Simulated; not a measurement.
# GaHgS: what a guessed cell relaxes into, part 3 of 3

Where does this trial cell of GaHgS go when cell and atoms are let free, and does the end survive a random kick?

DFT PBE, scalar-relativistic, plane waves, PAW.

### 9 Kicked and relaxed without symmetry

Atoms are moved at random (σ = 0.15 Å a coordinate) and the cell is strained at random (σ = 1.5 % a component).

The input, input.yaml:

```yaml
crystal:
  lattice:
    - [3.5575607265, -0.0290761441, 0.0614332105]
    - [-0.0290761441, 3.4836891614, -0.0095547309]
    - [0.2032315413, -0.0316086798, 11.828281228]
  atoms:
    - { symbol: Ga, position: [0.4489172745, 0.4820534123, -0.0062031676] }
    - { symbol: Ga, position: [0.5020505737, 0.5116149393, 0.5033337419] }
    - { symbol: Hg, position: [0.472767724, 0.4437524441, 0.2532548194] }
    - { symbol: Hg, position: [0.4956572044, 0.5252267157, 0.7553484147] }
    - { symbol: S, position: [0.0452118994, -0.0021469198, -0.0132552152] }
    - { symbol: S, position: [0.035395324, 0.0394994084, 0.5075214068] }
basis:
  ecutwfc: 420
kpoints:
  mp_grid: { grid: [6, 6, 2] }
hamiltonian:
  xc: pbe
scf:
  occupations: { method: gaussian, width: 0.2 }
  lower_state_search: "off"
output:
  forces: true
  stress: true
  eigenvalues: true
relax:
  adjacent_minimum: "off"
  f_tol: 0.025
  max_steps: 60
  cell: { stress_tol: 0.25 }
```

On the command line:

```sh
$ dft run input.yaml --threads 1 --pin off --max-ram 2048MiB --backend cpu --events-out ev --progress --plain --runs-dir out
```

The program printed:

```text
Warning: RAYON_NUM_THREADS=1 ignored (pool sized by the plan → 1); use --threads N
Engine: dft, aarch64-unknown-linux-gnu
Pseudopotentials: kind: paw
Pseudopotential: Ga, paw, valence charge 13, recommended cutoff 420 eV (normal), Ga.paw
Pseudopotential: Hg, paw, valence charge 20, recommended cutoff 420 eV (normal), Hg.paw
Pseudopotential: S, paw, valence charge 6, recommended cutoff 420 eV (normal), S.paw
Functional definition: PBE
  parameter kappa = 0.804
  parameter beta = 0.06672455060314922
  exchange = pbe_x(kappa = kappa, mu = beta*pi^2/3)
  correlation = pbe_c(beta = beta)
Crystal: 6 atoms, lattice volume = 146.539 Å³
Basis set: ecut = 420 eV, 2859 PW (Γ), exchange–correlation on 48×48×160 points (8 copies of the dense FFT grid, shifted against one another)
Bands: 47, of which v1, the nominal top of the filled ones, is band 39 counted from 1 (38 counted from 0)
Symmetry: 1 space group operations
Space group: P1 (ITA 1), of the structure as read, at distance tolerance 5.3e-5 Å
k-points: 40 of 72 (time reversal used)
Non-local potential: Ga, projectors of the file, l = 0: 2, l = 1: 2, l = 2: 3, l = 3: 1
Non-local potential: Hg, projectors of the file, l = 0: 3, l = 1: 2, l = 2: 2, l = 3: 1
Non-local potential: S, projectors of the file, l = 0: 2, l = 1: 2, l = 2: 2
PAW form: soft (Blöchl's): semilocal exchange-correlation on the pseudo side does not see the compensation charge
PAW one-centre angular grid: Ga, 590 points (default); XC on 64 Gauss nodes
PAW one-centre angular grid: Hg, 590 points (default); XC on 64 Gauss nodes
PAW one-centre angular grid: S, 110 points (default); XC on 64 Gauss nodes
Initial density: superposition of atomic densities (neutral atoms: chi_scale 0, normalization atom), corrected by the library's trained network
Initial wavefunctions: pseudopotential atomic-orbital guess
Functional: x = pbe(κ = 0.804, μ = 0.2195149727645171), c = pbe(β = 0.06672455060314922)
SCF iter   1: F=—  HF=-36997.856981 eV  |F-HF|=—  |Δ(HF+E_count)|=         —  Δρ=2.68e-3  dr2=1.56e-2  ethr=1.77e-3  ⟨swp⟩=6.2  Hψ=6663  notcnv=0
preconditioner: auto → LDOS  [metal: Δε(μ)=0.085 eV  Ē_g=12.286 eV  σ=0.200 eV  W_gap=0.23  n_scr=36 (ndim 8)  ℏωp=24.2 eV  f_vac=0.036  D(μ)=1.05/eV (n_scr^D=4)  β→1.0]
SCF iter   2: F=—  HF=-36997.855632 eV  |F-HF|=—  |Δ(HF+E_count)|=   1.35e-3  Δρ=1.23e-3  dr2=4.26e-3  ethr=2.00e-5  ⟨swp⟩=2.0  Hψ=3445  notcnv=0
SCF iter   3: F=—  HF=-36997.854597 eV  |F-HF|=—  |Δ(HF+E_count)|=   1.03e-3  Δρ=4.86e-4  dr2=5.70e-4  ethr=5.47e-6  ⟨swp⟩=2.5  Hψ=3367  notcnv=0
SCF iter   4: F=—  HF=-36997.854465 eV  |F-HF|=—  |Δ(HF+E_count)|=   1.32e-4  Δρ=1.09e-4  dr2=2.86e-5  ethr=7.31e-7  ⟨swp⟩=2.0  Hψ=3243  notcnv=0
SCF iter   5: F=—  HF=-36997.854577 eV  |F-HF|=—  |Δ(HF+E_count)|=   1.13e-4  Δρ=2.38e-5  dr2=1.25e-6  ethr=3.67e-8  ⟨swp⟩=2.0  Hψ=2616  notcnv=0
SCF iter   6: F=—  HF=-36997.854578 eV  |F-HF|=—  |Δ(HF+E_count)|=   2.30e-7  Δρ=8.61e-6  dr2=1.35e-7  ethr=1.60e-9  ⟨swp⟩=2.0  Hψ=2727  notcnv=0
SCF iter   7: F=-36997.854578 eV  HF=-36997.854578 eV  |F-HF|=3.48e-9  |Δ(HF+E_count)|=   3.46e-8  Δρ=2.98e-6  dr2=1.38e-8  ethr=1.28e-10  ⟨swp⟩=9.3  Hψ=7834  notcnv=0
SCF 1 converged in 7 iterations: F = -36997.854578 eV  dr2 = 1.38e-8
relax step   1: F+E_penalty+E_count = -36997.85457773 eV  Δ(F+E_penalty+E_count) = +0.000e0 eV  max|allowed force component| = 1.479e0 eV/Å  Δτ_max = 0.0000 Å  P = +2.542 GPa  Ω = 146.539 Å³  (7 SCF iters, dr2 threshold 1.00e-7 eV, accepted)
Crystal: 6 atoms, lattice volume = 148.713 Å³
Basis set: ecut = 420 eV, 2913 PW (Γ), exchange–correlation on 48×48×160 points (8 copies of the dense FFT grid, shifted against one another)
Initial density: handed on by an earlier stage of this run
Initial wavefunctions: those handed on with the density
iter 1 solved again at ethr=3.41e-5 eV; its pass at ethr=3.10e-3 eV (dr2=2.66e-2 eV) is discarded
SCF iter   1: F=—  HF=-36998.075874 eV  |F-HF|=—  |Δ(HF+E_count)|=         —  Δρ=5.67e-3  dr2=2.64e-2  ethr=3.41e-5  ⟨swp⟩=1.1  Hψ=9830  notcnv=0
preconditioner: auto → LDOS  [metal: Δε(μ)=0.158 eV  Ē_g=12.208 eV  σ=0.200 eV  W_gap=0.42  n_scr=36 (ndim 8)  ℏωp=24.0 eV  f_vac=0.038  D(μ)=0.72/eV (n_scr^D=2)  β→1.0]
SCF iter   2: F=—  HF=-36998.077267 eV  |F-HF|=—  |Δ(HF+E_count)|=   1.39e-3  Δρ=2.30e-3  dr2=1.85e-2  ethr=3.39e-5  ⟨swp⟩=2.0  Hψ=3151  notcnv=0
SCF iter   3: F=—  HF=-36998.073132 eV  |F-HF|=—  |Δ(HF+E_count)|=   4.14e-3  Δρ=7.32e-4  dr2=3.84e-3  ethr=2.37e-5  ⟨swp⟩=2.0  Hψ=2652  notcnv=0
SCF iter   4: F=—  HF=-36998.072512 eV  |F-HF|=—  |Δ(HF+E_count)|=   6.21e-4  Δρ=2.51e-4  dr2=1.22e-4  ethr=4.92e-6  ⟨swp⟩=2.0  Hψ=2152  notcnv=0
SCF iter   5: F=—  HF=-36998.072472 eV  |F-HF|=—  |Δ(HF+E_count)|=   4.01e-5  Δρ=4.94e-5  dr2=3.84e-6  ethr=1.57e-7  ⟨swp⟩=2.0  Hψ=2750  notcnv=0
SCF iter   6: F=-36998.072472 eV  HF=-36998.072472 eV  |F-HF|=2.61e-7  |Δ(HF+E_count)|=   2.84e-7  Δρ=2.01e-5  dr2=4.51e-7  ethr=7.69e-10  ⟨swp⟩=7.7  Hψ=8645  notcnv=0
SCF 2 converged in 6 iterations: F = -36998.072472 eV  dr2 = 4.51e-7
relax step   2: F+E_penalty+E_count = -36998.07247155 eV  Δ(F+E_penalty+E_count) = -2.179e-1 eV  max|allowed force component| = 8.328e-1 eV/Å  Δτ_max = 0.1879 Å  P = +0.871 GPa  Ω = 148.713 Å³  energy of the carried Pulay correction = -4.737e-4 eV  (6 SCF iters, dr2 threshold 6.00e-7 eV, accepted)
Crystal: 6 atoms, lattice volume = 148.413 Å³
Basis set: ecut = 420 eV, 2897 PW (Γ), exchange–correlation on 48×48×160 points (8 copies of the dense FFT grid, shifted against one another)
iter 1 solved again at ethr=1.86e-5 eV; its pass at ethr=3.10e-3 eV (dr2=1.45e-2 eV) is discarded
SCF iter   1: F=—  HF=-36998.166554 eV  |F-HF|=—  |Δ(HF+E_count)|=         —  Δρ=3.89e-3  dr2=1.32e-2  ethr=1.86e-5  ⟨swp⟩=1.8  Hψ=8784  notcnv=0
preconditioner: auto → LDOS  [insulator: Δε(μ)=0.219 eV  Ē_g=12.196 eV  σ=0.200 eV  W_gap=0.55  n_scr=36 (ndim 8)  ℏωp=24.0 eV  f_vac=0.036  D(μ)=0.60/eV (n_scr^D=2)  ε∞_Penn≈4.9  β→1.0]
SCF iter   2: F=—  HF=-36998.167752 eV  |F-HF|=—  |Δ(HF+E_count)|=   1.20e-3  Δρ=1.66e-3  dr2=7.95e-3  ethr=1.69e-5  ⟨swp⟩=2.0  Hψ=3133  notcnv=0
SCF iter   3: F=—  HF=-36998.165576 eV  |F-HF|=—  |Δ(HF+E_count)|=   2.18e-3  Δρ=4.81e-4  dr2=1.56e-3  ethr=1.02e-5  ⟨swp⟩=2.1  Hψ=2736  notcnv=0
SCF iter   4: F=—  HF=-36998.165331 eV  |F-HF|=—  |Δ(HF+E_count)|=   2.44e-4  Δρ=1.82e-4  dr2=1.35e-4  ethr=2.00e-6  ⟨swp⟩=2.0  Hψ=2219  notcnv=0
SCF iter   5: F=—  HF=-36998.165331 eV  |F-HF|=—  |Δ(HF+E_count)|=   6.10e-8  Δρ=3.75e-5  dr2=3.20e-6  ethr=1.73e-7  ⟨swp⟩=2.0  Hψ=2639  notcnv=0
SCF iter   6: F=-36998.165331 eV  HF=-36998.165331 eV  |F-HF|=2.88e-7  |Δ(HF+E_count)|=   2.23e-7  Δρ=1.52e-5  dr2=3.08e-7  ethr=7.69e-10  ⟨swp⟩=7.6  Hψ=9443  notcnv=0
SCF 3 converged in 6 iterations: F = -36998.165331 eV  dr2 = 3.08e-7
relax step   3: F+E_penalty+E_count = -36998.16533054 eV  Δ(F+E_penalty+E_count) = -9.286e-2 eV  max|allowed force component| = 3.738e-1 eV/Å  Δτ_max = 0.1249 Å  P = +0.211 GPa  Ω = 148.413 Å³  energy of the carried Pulay correction = -4.087e-4 eV  (6 SCF iters, dr2 threshold 6.00e-7 eV, accepted)
Crystal: 6 atoms, lattice volume = 147.982 Å³
Basis set: ecut = 420 eV, 2889 PW (Γ), exchange–correlation on 48×48×160 points (8 copies of the dense FFT grid, shifted against one another)
iter 1 solved again at ethr=4.77e-5 eV; its pass at ethr=3.10e-3 eV (dr2=3.72e-2 eV) is discarded
SCF iter   1: F=—  HF=-36998.213697 eV  |F-HF|=—  |Δ(HF+E_count)|=         —  Δρ=8.31e-3  dr2=3.72e-2  ethr=4.77e-5  ⟨swp⟩=1.1  Hψ=9391  notcnv=0
preconditioner: auto → LDOS  [insulator: Δε(μ)=0.208 eV  Ē_g=12.225 eV  σ=0.200 eV  W_gap=0.53  n_scr=36 (ndim 8)  ℏωp=24.0 eV  f_vac=0.035  D(μ)=0.51/eV (n_scr^D=2)  ε∞_Penn≈4.9  β→1.0]
SCF iter   2: F=—  HF=-36998.216515 eV  |F-HF|=—  |Δ(HF+E_count)|=   2.82e-3  Δρ=3.21e-3  dr2=2.46e-2  ethr=4.77e-5  ⟨swp⟩=2.6  Hψ=3636  notcnv=0  defer=4
SCF iter   3: F=—  HF=-36998.208192 eV  |F-HF|=—  |Δ(HF+E_count)|=   8.32e-3  Δρ=7.91e-4  dr2=2.64e-3  ethr=3.15e-5  ⟨swp⟩=2.0  Hψ=3139  notcnv=0  defer=9
SCF iter   4: F=—  HF=-36998.207789 eV  |F-HF|=—  |Δ(HF+E_count)|=   4.03e-4  Δρ=3.03e-4  dr2=6.91e-4  ethr=3.38e-6  ⟨swp⟩=2.0  Hψ=3083  notcnv=0  defer=9
SCF iter   5: F=—  HF=-36998.207663 eV  |F-HF|=—  |Δ(HF+E_count)|=   1.26e-4  Δρ=7.77e-5  dr2=1.10e-5  ethr=8.86e-7  ⟨swp⟩=2.0  Hψ=2262  notcnv=0  defer=9
SCF iter   6: F=—  HF=-36998.207764 eV  |F-HF|=—  |Δ(HF+E_count)|=   1.01e-4  Δρ=2.75e-5  dr2=3.27e-6  ethr=1.41e-8  ⟨swp⟩=2.0  Hψ=3413  notcnv=0  defer=9
SCF iter   7: F=-36998.207763 eV  HF=-36998.207763 eV  |F-HF|=6.19e-8  |Δ(HF+E_count)|=   6.05e-7  Δρ=8.04e-6  dr2=1.39e-7  ethr=7.69e-10  ⟨swp⟩=6.9  Hψ=9840  notcnv=0
SCF 4 converged in 7 iterations: F = -36998.207763 eV  dr2 = 1.39e-7
relax step   4: F+E_penalty+E_count = -36998.20776332 eV  Δ(F+E_penalty+E_count) = -4.243e-2 eV  max|allowed force component| = 1.817e-2 eV/Å  Δτ_max = 0.1774 Å  P = +0.072 GPa  Ω = 147.982 Å³  energy of the carried Pulay correction = -3.152e-4 eV  (7 SCF iters, dr2 threshold 6.00e-7 eV, accepted)
Crystal: 6 atoms, lattice volume = 148.275 Å³
Basis set: ecut = 420 eV, 2891 PW (Γ), exchange–correlation on 48×48×160 points (8 copies of the dense FFT grid, shifted against one another)
iter 1 solved again at ethr=1.56e-6 eV; its pass at ethr=3.10e-3 eV (dr2=1.21e-3 eV) is discarded
SCF iter   1: F=—  HF=-36998.208447 eV  |F-HF|=—  |Δ(HF+E_count)|=         —  Δρ=1.62e-3  dr2=1.16e-3  ethr=1.56e-6  ⟨swp⟩=2.7  Hψ=8648  notcnv=0
preconditioner: auto → LDOS  [insulator: Δε(μ)=0.212 eV  Ē_g=12.202 eV  σ=0.200 eV  W_gap=0.54  n_scr=36 (ndim 8)  ℏωp=24.0 eV  f_vac=0.035  D(μ)=0.51/eV (n_scr^D=2)  ε∞_Penn≈4.9  β→1.0]
SCF iter   2: F=—  HF=-36998.208487 eV  |F-HF|=—  |Δ(HF+E_count)|=   3.93e-5  Δρ=4.21e-4  dr2=3.37e-4  ethr=1.49e-6  ⟨swp⟩=2.0  Hψ=3094  notcnv=0
SCF iter   3: F=—  HF=-36998.208387 eV  |F-HF|=—  |Δ(HF+E_count)|=   9.93e-5  Δρ=1.50e-4  dr2=6.83e-5  ethr=4.31e-7  ⟨swp⟩=2.0  Hψ=3130  notcnv=0
SCF iter   4: F=—  HF=-36998.208493 eV  |F-HF|=—  |Δ(HF+E_count)|=   1.06e-4  Δρ=2.88e-5  dr2=5.38e-6  ethr=8.76e-8  ⟨swp⟩=2.1  Hψ=2701  notcnv=0
SCF iter   5: F=—  HF=-36998.208477 eV  |F-HF|=—  |Δ(HF+E_count)|=   1.61e-5  Δρ=1.17e-5  dr2=1.11e-6  ethr=6.89e-9  ⟨swp⟩=2.0  Hψ=3444  notcnv=0
SCF iter   6: F=—  HF=-36998.208477 eV  |F-HF|=—  |Δ(HF+E_count)|=   1.52e-7  Δρ=4.71e-6  dr2=1.56e-7  ethr=1.42e-9  ⟨swp⟩=2.0  Hψ=2216  notcnv=0
SCF iter   7: F=—  HF=-36998.208477 eV  |F-HF|=—  |Δ(HF+E_count)|=   2.10e-8  Δρ=1.24e-6  dr2=1.05e-8  ethr=2.00e-10  ⟨swp⟩=2.0  Hψ=2140  notcnv=0
SCF iter   8: F=-36998.208477 eV  HF=-36998.208477 eV  |F-HF|=1.75e-10  |Δ(HF+E_count)|=   1.17e-9  Δρ=2.24e-7  dr2=1.36e-10  ethr=1.92e-12  ⟨swp⟩=4.8  Hψ=8509  notcnv=0
SCF 5 converged in 8 iterations: F = -36998.208477 eV  dr2 = 1.36e-10
relax step   5: F+E_penalty+E_count = -36998.20847670 eV  Δ(F+E_penalty+E_count) = -7.134e-4 eV  max|allowed force component| = 1.048e-2 eV/Å  Δτ_max = 0.0332 Å  P = -0.030 GPa  Ω = 148.275 Å³  energy of the carried Pulay correction = -3.789e-4 eV  (8 SCF iters, accepted)
Initial wavefunctions: pseudopotential atomic-orbital guess (no wavefunctions were taken with the density)
iter 1 solved again at ethr=6.01e-8 eV; its pass at ethr=3.10e-3 eV (dr2=4.69e-5 eV) is discarded
SCF iter   1: F=—  HF=-36998.206310 eV  |F-HF|=—  |Δ(HF+E_count)|=         —  Δρ=3.00e-4  dr2=3.27e-6  ethr=6.01e-8  ⟨swp⟩=3.0  Hψ=11695  notcnv=0
preconditioner: auto → LDOS  [insulator: Δε(μ)=0.213 eV  Ē_g=12.202 eV  σ=0.200 eV  W_gap=0.54  n_scr=36 (ndim 8)  ℏωp=24.0 eV  f_vac=0.035  D(μ)=0.51/eV (n_scr^D=2)  ε∞_Penn≈4.9  β→1.0]
SCF iter   2: F=—  HF=-36998.208837 eV  |F-HF|=—  |Δ(HF+E_count)|=   2.53e-3  Δρ=1.19e-5  dr2=3.35e-7  ethr=4.20e-9  ⟨swp⟩=2.0  Hψ=2825  notcnv=0
SCF iter   3: F=—  HF=-36998.208837 eV  |F-HF|=—  |Δ(HF+E_count)|=   5.43e-9  Δρ=9.58e-6  dr2=1.56e-7  ethr=4.30e-10  ⟨swp⟩=2.0  Hψ=3124  notcnv=0
SCF iter   4: F=—  HF=-36998.208837 eV  |F-HF|=—  |Δ(HF+E_count)|=   2.31e-8  Δρ=2.08e-6  dr2=1.17e-8  ethr=2.01e-10  ⟨swp⟩=2.0  Hψ=3114  notcnv=0
SCF iter   5: F=-36998.208837 eV  HF=-36998.208837 eV  |F-HF|=1.18e-9  |Δ(HF+E_count)|=   1.83e-9  Δρ=7.29e-7  dr2=7.08e-10  ethr=1.92e-12  ⟨swp⟩=4.7  Hψ=8182  notcnv=0
SCF 6 converged in 5 iterations: F = -36998.208837 eV  dr2 = 7.08e-10
relax step   6: F+E_penalty+E_count = -36998.20883657 eV  Δ(F+E_penalty+E_count) = -3.599e-4 eV  max|allowed force component| = 1.049e-2 eV/Å  Δτ_max = 0.0000 Å  P = -0.032 GPa  Ω = 148.275 Å³  stress off target by 6.37e-2 GPa  SCF on the basis re-selected at this cell (its energy is not comparable with the rows above)  (5 SCF iters)
basis re-selected at this cell: Δ(F+E_penalty+E_count) = -3.599e-4 eV, ΔP = -0.002 GPa vs the last step (what re-selecting the basis moved, of the pressure what is left beyond the Pulay correction that the steps carried, after the strain that the cell walked since its last selection, with what the two solves' SCF thresholds leave and, on support functions, any second-order correction that the steps lacked; it is no measure of the basis error at this ecutwfc). This SCF's stress stands 6.37e-2 GPa from its target on what of the cell is left free (relax.cell.stress_tol is 2.50e-1 GPa) and its largest allowed force component is 1.05e-2 eV/Å (relax.f_tol is 2.50e-2 eV/Å): within both
SCF converged after 5 iterations
Free energy (F): -36998.208837 eV
Harris-Foulkes:  -36998.208837 eV  (|F-HF|=1.18e-9)
Internal energy: -36998.198614 eV  (E = F + TS)
E sigma→0 (E₀):  -36998.203725 eV
Entropy (-TS):   -0.010223 eV (-1.704 meV/atom)
Fermi energy:    8.303003 eV
--- Per-component energies (eV) ---
  E_band       = -1122.164693
  E_kinetic    = 1651.063016
  E_local      = -10727.397472  (includes V_loc(G=0)·N_el)
  E_nonlocal   = 1051.473556
  E_hartree    = 4717.577706
  E_xc         = -771.643438
  E_vxc        = -812.698867  (∫ρ·V_xc dr)
  E_paw        = -25068.437551  (= ΣΔE_a)
  E_vpaw       = -1719.763200  (= ΣTr[D̂ρ^β])
  E_aug_tail   = 0.001607  (compensation charges beyond the density's cutoff)
  E_ewald      = -7850.836038
  E_smearing   = -0.010223  (= −TS)
  E_closure    = -0.000000  (closes the sum)
  Σ components = -36998.208837   (vs F -36998.208837, Δ=0.00e0)
--- Forces (eV/Å), atoms counted from 1 ---
  atom   1  Ga     0.01048618     0.00351465     0.00117714
  atom   2  Ga    -0.00231179    -0.00127653     0.00150838
  atom   3  Hg     0.00088446     0.00042709    -0.00367878
  atom   4  Hg     0.00030602    -0.00028942    -0.00008800
  atom   5  S     -0.00743652    -0.00264660     0.00170309
  atom   6  S     -0.00192839     0.00027081    -0.00061935
  max |Σ_I F_I| component: 2.48e-6 eV/Å
--- Stress (GPa, compression-positive) ---
       -0.035683       0.008889      -0.004085
        0.008889       0.002704      -0.000495
       -0.004085      -0.000495      -0.063135
  P = ⅓ Tr σ = -0.0320 GPa (-0.320 kbar)
--- Band table (eV; the first three rows and the last of 40) ---
  k-point 0: bands = ["-106.2804", "-106.2794", "-54.7748", "-54.7739", "-54.7007", "-54.7006", "-54.6997", "-54.6996", "-7.1510", "-7.1488", "-6.8583", "-6.8581", "-6.8370", "-6.8367", "-6.8313", "-6.8312", "-6.8304", "-6.8303", "-5.6586", "-5.6107", "1.3697", "1.4178", "1.4701", "1.4714", "1.9368", "1.9375", "1.9651", "1.9659", "1.9938", "2.1775", "2.1786", "2.9359", "3.9702", "5.1773", "5.1849", "5.2438", "5.2513", "5.2944", "6.6541", "6.8571", "10.5858", "11.5100", "13.0476", "13.0827", "13.8249", "15.2956", "15.3069"]
  k-point 1: bands = ["-106.2804", "-106.2794", "-54.7748", "-54.7739", "-54.7007", "-54.7006", "-54.6997", "-54.6996", "-7.1500", "-7.1498", "-6.8583", "-6.8581", "-6.8370", "-6.8367", "-6.8309", "-6.8309", "-6.8307", "-6.8307", "-5.6351", "-5.6346", "1.4035", "1.4043", "1.4702", "1.4713", "1.9505", "1.9512", "1.9514", "1.9520", "2.1775", "2.1786", "2.3201", "2.3218", "4.7674", "4.7696", "5.2105", "5.2107", "5.2180", "5.2182", "6.7350", "6.7387", "10.9612", "10.9657", "13.0649", "13.0652", "15.2134", "15.2177", "15.5653"]
  k-point 2: bands = ["-106.2803", "-106.2794", "-54.7747", "-54.7738", "-54.7018", "-54.7008", "-54.7006", "-54.6996", "-7.0838", "-7.0805", "-6.8518", "-6.8516", "-6.8469", "-6.8466", "-6.8383", "-6.8374", "-6.8304", "-6.8296", "-5.5232", "-5.4827", "1.3399", "1.4065", "1.5456", "1.5552", "1.8520", "1.8612", "1.9482", "1.9723", "2.1238", "2.1251", "2.3545", "2.5743", "2.9680", "4.3099", "4.4252", "5.4459", "5.4986", "6.6617", "7.3285", "8.2162", "10.0659", "11.9112", "12.3642", "13.1472", "13.6904", "14.3441", "14.7166"]
  k-point 39: bands = ["-106.2802", "-106.2793", "-54.7742", "-54.7733", "-54.7048", "-54.7048", "-54.7038", "-54.7037", "-7.2100", "-7.2098", "-6.8769", "-6.8766", "-6.8510", "-6.8509", "-6.8508", "-6.8507", "-6.7557", "-6.7555", "-3.6376", "-3.6375", "1.4506", "1.4516", "1.5869", "1.5877", "1.5877", "1.5885", "1.6324", "1.6334", "2.3974", "2.3985", "2.6390", "2.6394", "2.6398", "2.6401", "3.7753", "3.7760", "6.3279", "6.3281", "7.1286", "7.1314", "10.4271", "10.4285", "10.4304", "10.4318", "11.7078", "11.7087", "14.9504"]
--- Relaxed structure (5 steps of the walk, 5 accepted, 1 SCFs on fresh bases) ---
  F+E_penalty+E_count = -36998.20883657 eV   max|allowed force component| = 1.049e-2 eV/Å   (the final SCF, on the basis selected at the relaxed cell)
  cell:  # Å, volume = 148.2755 Å³
    - [3.5474305365382355, -0.0002928215978459112, 0.0014475674170938355]
    - [-0.00030773443584087375, 3.5456117059226617, 0.00012971515297327194]
    - [0.003902750370184588, 0.0006173246076274022, 11.788655319947791]
  atoms:
    - { symbol: Ga, position: [0.49450485897614294, 0.4984175731054424, -8.07341204338745e-5] }
    - { symbol: Ga, position: [0.5049672433636299, 0.5013845342811482, 0.4999439099132404] }
    - { symbol: Hg, position: [0.49979460528151903, 0.49977782903448015, 0.2501048363543726] }
    - { symbol: Hg, position: [0.5002337919463108, 0.5003291789903866, 0.7499743793253627] }
    - { symbol: S, position: [-0.003923057274056847, -0.001069974582951321, -2.905218009586838e-5] }
    - { symbol: S, position: [0.004422557706454275, 0.0011608591714940468, 0.500086660707554] }
```

It took 2.7 min on 1 thread of Arm Neoverse V1, shared host; peak memory 0.49 GiB.

Relaxation path:

```csv
step,energy from step 1 (eV/cell),largest force component (eV/Å),pressure (GPa),volume (Å³)
1,0.0000,1.4787,2.54,146.54
2,-0.2179,0.8328,0.87,148.71
3,-0.3108,0.3738,0.21,148.41
4,-0.3532,0.0182,0.07,147.98
5,-0.3539,0.0105,-0.03,148.28
6,-0.3543,0.0105,-0.03,148.28
```

Step 1 is the start. Step 6 repeats the geometry before it on a plane-wave basis chosen anew for that cell, so its energy need not be comparable with the rows above.

|  | before | after | change |
| --- | --- | --- | --- |
| a (Å) | 3.558 | 3.547 | -0.3 % |
| b (Å) | 3.484 | 3.546 | +1.8 % |
| c (Å) | 11.830 | 11.789 | -0.4 % |
| α (°) | 90.32 | 89.99 | -0.4 % |
| β (°) | 88.03 | 89.96 | +2.2 % |
| γ (°) | 90.95 | 90.01 | -1.0 % |
| volume (Å³/atom) | 24.42 | 24.71 | +1.2 % |
| shortest distance (Å) | 2.201 | 2.502 | +13.7 % |
| space group (0.01 Å) | P1 | P2_1/m | changed |

Against the unmoved cell on the same mesh the energy changed by 0.0 meV/atom and the volume by +0.4 %. At a tolerance of 0.1 Å, which suits this loose relaxation, its space group is P4/mmm.

### 10 Outcome

This closing draws on all 3 parts. Changes of volume or cell count from the first structure of part 1.

```
                              quantity                                                                      value
symmetry at the end (tolerance 0.05 Å)                                               space group P4/mmm (No. 123)
                     conventional cell  a = 3.548 Å, b = 3.548 Å, c = 5.868 Å, α = 90.00°, β = 90.00°, γ = 90.00°
                                volume                                                              24.62 Å³/atom
              energy over the elements                                                              -0.19 eV/atom
                       gap on the mesh                                                               none (metal)
```

What this shows: The space group P4/mmm (No. 123) is kept, and the volume per atom grows by 16.0 % from the first guess. A negative formation energy is needed for stability but isn't enough; other structures and compounds were not set against it here. It survived the kick, though modes of other wave vectors, which need another repeat, weren't probed. Spin-orbit coupling is left out for Hg. Spin polarisation is off in the runs that give these values; a magnetic solution could lie lower.
